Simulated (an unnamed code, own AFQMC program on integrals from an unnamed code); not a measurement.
# GaB₂H (singlet): quantum Monte Carlo beside coupled cluster at scale of all distances = 0.885, cc-pVDZ, part 2 of 2

unnamed code, Gaussian basis, and an in-house AFQMC program on its integrals; all values are calculated; cc-pVDZ, frozen cores.

## 11. UHF

File in.yaml:

```yaml
crystal:
  periodic: [false, false, false]
  atoms:
    - {symbol: B, position_ang: [0.000000, -0.671915, 1.290991]}
    - {symbol: B, position_ang: [0.000000, 0.671915, 1.290991]}
    - {symbol: Ga, position_ang: [0.000000, 0.000000, -0.375111]}
    - {symbol: H, position_ang: [0.000000, 0.000000, -1.746058]}
basis:
  gaussian: {orbitals: cc-pVDZ}
magnetization: {spin_polarized: true, initial_magnetization: 0}
hamiltonian: {xc: hf}
output: {orbitals: {seedname: orbitals}}
```

Command:

```sh
dft run in.yaml --threads 1 --pin off --events-out ev --progress --plain --max-ram 1382MiB
```

The program printed:

```text
Functional definition: HF
  name "HF"
  cite "Fock, Z. Phys. 61, 126 (1930) doi:10.1007/BF01340294"
  parent pbe
  exchange = exact_x
  correlation = 0
632 factors; integrals over basis functions are off by at most 7.2e-4 eV
mean field evaluation 1: about -53682.8518 eV, gradient 1.2e1 eV
mean field evaluation 2: about -53683.0079 eV, gradient 1.1e1 eV
mean field evaluation 4: about -53684.3130 eV, gradient 1.8e0 eV
mean field evaluation 8: about -53684.4185 eV, gradient 1.8e-1 eV
mean field evaluation 16: about -53684.5767 eV, gradient 1.1e0 eV
mean field evaluation 32: about -53685.0165 eV, gradient 2.2e-5 eV
mean field evaluation 64: about -53684.8628 eV, gradient 6.9e-1 eV
mean field evaluation 96: about -53684.8310 eV, gradient 1.2e0 eV
mean field evaluation 128: about -53684.7778 eV, gradient 1.9e0 eV
mean field evaluation 160: about -53684.5965 eV, gradient 3.8e-1 eV
mean field -53685.01649594 eV, -1972.8879672148 hartree, gradient 2.2e-5 eV, S^2 0.916389; 7 other end points of the search recorded, 0 dependent functions left out
reference -53685.01649594 eV, -1972.8879672148 hartree; 21, 21 occupied and 39, 39 virtual orbitals, 632 factors
Total energy: -53685.01649594 eV, -1972.8879672148 hartree
```

It took 1.6 s on 1 thread of AMD EPYC 9R45 (Zen 5), shared host.

From the report: ⟨S²⟩ of the determinant 0.916 (pure singlet: 0.00). The determinant of HF (⟨S²⟩ 0.92) is far from a pure spin state, so its energy mixes those of several spin states; that is harmless only where they are near-degenerate.

## 12. CCSD(T) on UHF

in.yaml: that of step 11 with these lines changed.

```diff
@@ -10,3 +10,2 @@
 magnetization: {spin_polarized: true, initial_magnetization: 0}
-hamiltonian: {xc: hf}
-output: {orbitals: {seedname: orbitals}}
+correlation: {method: ccsd_t, electrons: outside_noble_gas, hamiltonian_folder: ham}
```

Launched as before.

The program printed:

```text
Functional definition: HF
  name "HF"
  cite "Fock, Z. Phys. 61, 126 (1930) doi:10.1007/BF01340294"
  parent pbe
  exchange = exact_x
  correlation = 0
632 factors; integrals over basis functions are off by at most 7.2e-4 eV
mean field evaluation 1: about -53682.8518 eV, gradient 1.2e1 eV
mean field evaluation 2: about -53683.0079 eV, gradient 1.1e1 eV
mean field evaluation 4: about -53684.3130 eV, gradient 1.8e0 eV
mean field evaluation 8: about -53684.4185 eV, gradient 1.8e-1 eV
mean field evaluation 16: about -53684.4210 eV, gradient 2.5e-6 eV
mean field evaluation 32: about -53685.0165 eV, gradient 5.9e-3 eV
mean field evaluation 64: about -53684.4208 eV, gradient 5.3e-2 eV
mean field evaluation 96: about -53684.3857 eV, gradient 5.0e-1 eV
mean field evaluation 128: about -53684.2970 eV, gradient 1.8e0 eV
mean field evaluation 160: about -53684.7778 eV, gradient 1.9e0 eV
mean field evaluation 192: about -53683.9093 eV, gradient 9.3e-1 eV
mean field evaluation 224: about -53682.2349 eV, gradient 3.5e0 eV
mean field evaluation 256: about -53682.7022 eV, gradient 3.3e0 eV
mean field evaluation 288: about -53684.3488 eV, gradient 4.9e-3 eV
mean field evaluation 320: about -53681.0689 eV, gradient 1.1e0 eV
mean field evaluation 352: about -53680.1655 eV, gradient 1.7e0 eV
mean field evaluation 384: about -53681.1138 eV, gradient 1.3e0 eV
mean field evaluation 416: about -53684.3487 eV, gradient 1.6e-2 eV
mean field evaluation 448: about -53681.7234 eV, gradient 3.2e-2 eV
mean field evaluation 480: about -53684.4202 eV, gradient 3.6e-1 eV
mean field evaluation 512: about -53684.4229 eV, gradient 1.1e-3 eV
mean field evaluation 544: about -53683.6670 eV, gradient 3.5e0 eV
mean field evaluation 576: about -53683.3340 eV, gradient 1.1e0 eV
mean field evaluation 608: about -53681.7232 eV, gradient 5.6e-2 eV
mean field -53685.01649594 eV, -1972.8879672148 hartree, gradient 7.6e-6 eV, S^2 0.916390; 15 other end points of the search recorded, 0 dependent functions left out
determinant -53685.01649594 eV, -1972.8879672148 hartree, with singles and doubles -53691.00890239 eV, -1973.1081840899 hartree
determinant -53684.34876184 eV, -1972.8634284392 hartree, with singles and doubles -53689.87305788 eV, -1973.0664425740 hartree
determinant -53683.24093716 eV, -1972.8227166328 hartree, with singles and doubles -53688.93758606 eV, -1973.0320646189 hartree
determinant -53681.72344336 eV, -1972.7669497644 hartree, with singles and doubles -53688.94985053 eV, -1973.0325153297 hartree
determinant -53684.42286742 eV, -1972.8661517690 hartree, with singles and doubles -53691.11124180 eV, -1973.1119449937 hartree
determinant -53684.42097644 eV, -1972.8660822769 hartree, with singles and doubles -53691.12387186 eV, -1973.1124091398 hartree
16 core orbitals not correlated: weight in the atoms' cores, before any rotation towards them, 0.986 or more for the frozen orbitals, at most 0.011 for the correlated occupied ones
reference -53685.01649594 eV, -1972.8879672148 hartree; 5, 5 occupied and 39, 39 virtual orbitals, 632 factors
second order -4.95434333 eV of doubles, -0.00000000 eV of singles
cycle   1  -5.99579128 eV  change   -3.4e-3 eV  update   1.1e-2
cycle   2  -6.01925491 eV  change   -2.3e-2 eV  update   9.5e-3
cycle   3  -6.02603766 eV  change   -6.8e-3 eV  update   5.7e-3
cycle   4  -6.04685993 eV  change   -2.1e-2 eV  update   4.3e-3
cycle   5  -6.06385951 eV  change   -1.7e-2 eV  update   2.0e-3
cycle   6  -6.06620311 eV  change   -2.3e-3 eV  update   6.8e-4
cycle   7  -6.06620028 eV  change    2.8e-6 eV  update   3.1e-4
cycle   8  -6.06635053 eV  change   -1.5e-4 eV  update   1.0e-4
cycle   9  -6.06637566 eV  change   -2.5e-5 eV  update   5.1e-5
cycle  10  -6.06641281 eV  change   -3.7e-5 eV  update   2.3e-5
cycle  11  -6.06642966 eV  change   -1.7e-5 eV  update   1.3e-5
cycle  12  -6.06642538 eV  change    4.3e-6 eV  update   6.2e-6
perturbative correction -0.41496379 eV, -0.0152496380 hartree
WARN: the results are in doubt because among natural orbitals full CI differs from the method by -0.095 eV
Total energy: -53691.49788511 eV, -1973.1261538736 hartree
In doubt: among natural orbitals full CI differs from the method by -0.095 eV
```

It took 6.5 s on 1 thread of AMD EPYC 9R45 (Zen 5), shared host.

From the report: ⟨S²⟩ of the determinant 0.916 (pure singlet: 0.00); correlation -6.4814 eV; T1 0.093; largest double amplitude 0.10. The determinant of CCSD(T) (⟨S²⟩ 0.92) is far from a pure spin state, so its energy mixes those of several spin states; high orders of coupled cluster remove much of that, low ones don't. The program marks this result as in doubt; its last lines say why.

This run also writes the integrals to the folder ham.

## 13. CCSDT(Q) on UHF

in.yaml: that of step 12 with these lines changed.

```diff
@@ -10,2 +10,2 @@
 magnetization: {spin_polarized: true, initial_magnetization: 0}
-correlation: {method: ccsd_t, electrons: outside_noble_gas, hamiltonian_folder: ham}
+correlation: {method: ccsdt_q, electrons: outside_noble_gas}
```

The command is unchanged.

The program printed:

```text
Functional definition: HF
  name "HF"
  cite "Fock, Z. Phys. 61, 126 (1930) doi:10.1007/BF01340294"
  parent pbe
  exchange = exact_x
  correlation = 0
1150 factors; integrals over basis functions are off by at most 2.3e-7 eV
mean field evaluation 1: about -53682.8859 eV, gradient 1.2e1 eV
mean field evaluation 2: about -53683.0022 eV, gradient 1.1e1 eV
mean field evaluation 4: about -53684.3133 eV, gradient 1.8e0 eV
mean field evaluation 8: about -53684.4186 eV, gradient 1.8e-1 eV
mean field evaluation 16: about -53684.4212 eV, gradient 1.7e-6 eV
mean field evaluation 32: about -53685.0167 eV, gradient 5.5e-3 eV
mean field evaluation 64: about -53684.4202 eV, gradient 1.2e-1 eV
mean field evaluation 96: about -53684.3861 eV, gradient 5.1e-1 eV
mean field evaluation 128: about -53684.2952 eV, gradient 1.8e0 eV
mean field evaluation 160: about -53684.9989 eV, gradient 4.3e-1 eV
mean field evaluation 192: about -53683.8170 eV, gradient 8.2e-1 eV
mean field evaluation 224: about -53681.1497 eV, gradient 5.8e0 eV
mean field evaluation 256: about -53681.3777 eV, gradient 5.2e0 eV
mean field evaluation 288: about -53684.3490 eV, gradient 8.3e-4 eV
mean field evaluation 320: about -53681.0938 eV, gradient 1.2e-1 eV
mean field evaluation 352: about -53679.8556 eV, gradient 1.3e-1 eV
mean field evaluation 384: about -53681.3300 eV, gradient 4.6e-1 eV
mean field evaluation 416: about -53684.3490 eV, gradient 1.4e-3 eV
mean field evaluation 448: about -53681.7237 eV, gradient 4.2e-3 eV
mean field evaluation 480: about -53684.4216 eV, gradient 7.3e-2 eV
mean field evaluation 512: about -53684.4009 eV, gradient 7.3e-1 eV
mean field evaluation 544: about -53684.3490 eV, gradient 7.6e-4 eV
mean field evaluation 576: about -53683.2412 eV, gradient 2.5e-3 eV
mean field evaluation 608: about -53681.7237 eV, gradient 9.6e-4 eV
mean field -53685.01669856 eV, -1972.8879746607 hartree, gradient 4.9e-6 eV, S^2 0.916399; 15 other end points of the search recorded, 0 dependent functions left out
determinant -53685.01669856 eV, -1972.8879746607 hartree, with singles and doubles -53691.00911072 eV, -1973.1081917460 hartree
determinant -53684.34896930 eV, -1972.8634360632 hartree, with singles and doubles -53689.87328365 eV, -1973.0664508711 hartree
determinant -53683.24115513 eV, -1972.8227246434 hartree, with singles and doubles -53688.93782376 eV, -1973.0320733540 hartree
determinant -53681.72367043 eV, -1972.7669581091 hartree, with singles and doubles -53688.95008511 eV, -1973.0325239504 hartree
determinant -53684.42305923 eV, -1972.8661588179 hartree, with singles and doubles -53691.11144950 eV, -1973.1119526266 hartree
determinant -53684.42116724 eV, -1972.8660892886 hartree, with singles and doubles -53691.12408372 eV, -1973.1124169257 hartree
16 core orbitals not correlated: weight in the atoms' cores, before any rotation towards them, 0.986 or more for the frozen orbitals, at most 0.011 for the correlated occupied ones
reference -53685.01669856 eV, -1972.8879746607 hartree; 5, 5 occupied and 39, 39 virtual orbitals, 1150 factors
second order -4.95436407 eV of doubles, -0.00000000 eV of singles
cycle   1  -5.39300194 eV  change   -4.4e-1 eV  update   1.1e-1
cycle   2  -5.85726350 eV  change   -4.6e-1 eV  update   6.2e-2
cycle   3  -6.21955455 eV  change   -3.6e-1 eV  update   5.2e-2
cycle   4  -6.24318998 eV  change   -2.4e-2 eV  update   3.7e-2
cycle   5  -6.35568256 eV  change   -1.1e-1 eV  update   3.0e-2
cycle   6  -6.50313222 eV  change   -1.5e-1 eV  update   2.2e-2
cycle   7  -6.53983168 eV  change   -3.7e-2 eV  update   1.4e-2
cycle   8  -6.60571745 eV  change   -6.6e-2 eV  update   9.9e-3
cycle   9  -6.62871328 eV  change   -2.3e-2 eV  update   4.5e-3
cycle  10  -6.62313083 eV  change    5.6e-3 eV  update   2.6e-3
cycle  11  -6.63260049 eV  change   -9.5e-3 eV  update   1.4e-3
cycle  12  -6.63284795 eV  change   -2.5e-4 eV  update   8.2e-4
cycle  13  -6.63402447 eV  change   -1.2e-3 eV  update   4.6e-4
cycle  14  -6.63443983 eV  change   -4.2e-4 eV  update   2.3e-4
cycle  15  -6.63403663 eV  change    4.0e-4 eV  update   1.3e-4
cycle  16  -6.63403516 eV  change    1.5e-6 eV  update   5.8e-5
cycle  17  -6.63403016 eV  change    5.0e-6 eV  update   2.9e-5
cycle  18  -6.63406664 eV  change   -3.6e-5 eV  update   1.9e-5
cycle  19  -6.63411829 eV  change   -5.2e-5 eV  update   1.1e-5
cycle  20  -6.63412111 eV  change   -2.8e-6 eV  update   5.9e-6
cycle  21  -6.63412010 eV  change    1.0e-6 eV  update   3.0e-6
cycle  22  -6.63411907 eV  change    1.0e-6 eV  update   1.6e-6
cycle  23  -6.63411803 eV  change    1.0e-6 eV  update   9.7e-7
perturbative correction -0.07271568 eV, -0.0026722520 hartree
Total energy: -53691.72353227 eV, -1973.1344462535 hartree
```

It took 22 s on 1 thread of AMD EPYC 9R45 (Zen 5), shared host; peak memory 0.44 GiB.

From the report: ⟨S²⟩ of the determinant 0.916 (pure singlet: 0.00); correlation -6.7068 eV; T1 0.125; largest double amplitude 0.17. The determinant of CCSDT(Q) (⟨S²⟩ 0.92) is far from a pure spin state, so its energy mixes those of several spin states; high orders of coupled cluster remove much of that, low ones don't.

## 14. All levels side by side

On the RHF determinant, counted from CCSDT(Q) (a yardstick, not exact):

```csv
level,energy (eV),from CCSDT(Q) (meV),statistical error (meV)
HF,-53684.4210,+7296.2,
MP2,-53690.4199,+1297.3,
CCSD,-53691.1256,+591.5,
CCSD(T),-53691.6471,+70.1,
CCSDT(Q),-53691.7172,0.0,
"Phaseless AFQMC, CISD trial, step 0.005, 60 walkers",-53691.6488,+68.4,29.4
```

The functionals' totals stand on their own zeros and serve differences with other points: PBE -53728.428 eV; r2SCAN -53737.415 eV; PBE0 -53729.649 eV; B3LYP -53739.904 eV; wB97M-V -53734.903 eV; B2PLYP -53725.192 eV.

## 15. Summary of results

The summary covers parts 1 to 2.

| quantity | value |
| --- | --- |
| CCSD(T) on RHF from CCSDT(Q) | +70.1 meV |
| Phaseless AFQMC, CISD trial on RHF from CCSDT(Q) | +68.4 ± 29.4 meV |

In words: On RHF the phaseless walk with the CISD trial lies +68.4 meV from CCSDT(Q), within three error bars. Error bars are statistical and leave out the constraint, the time step and what remains of the start.
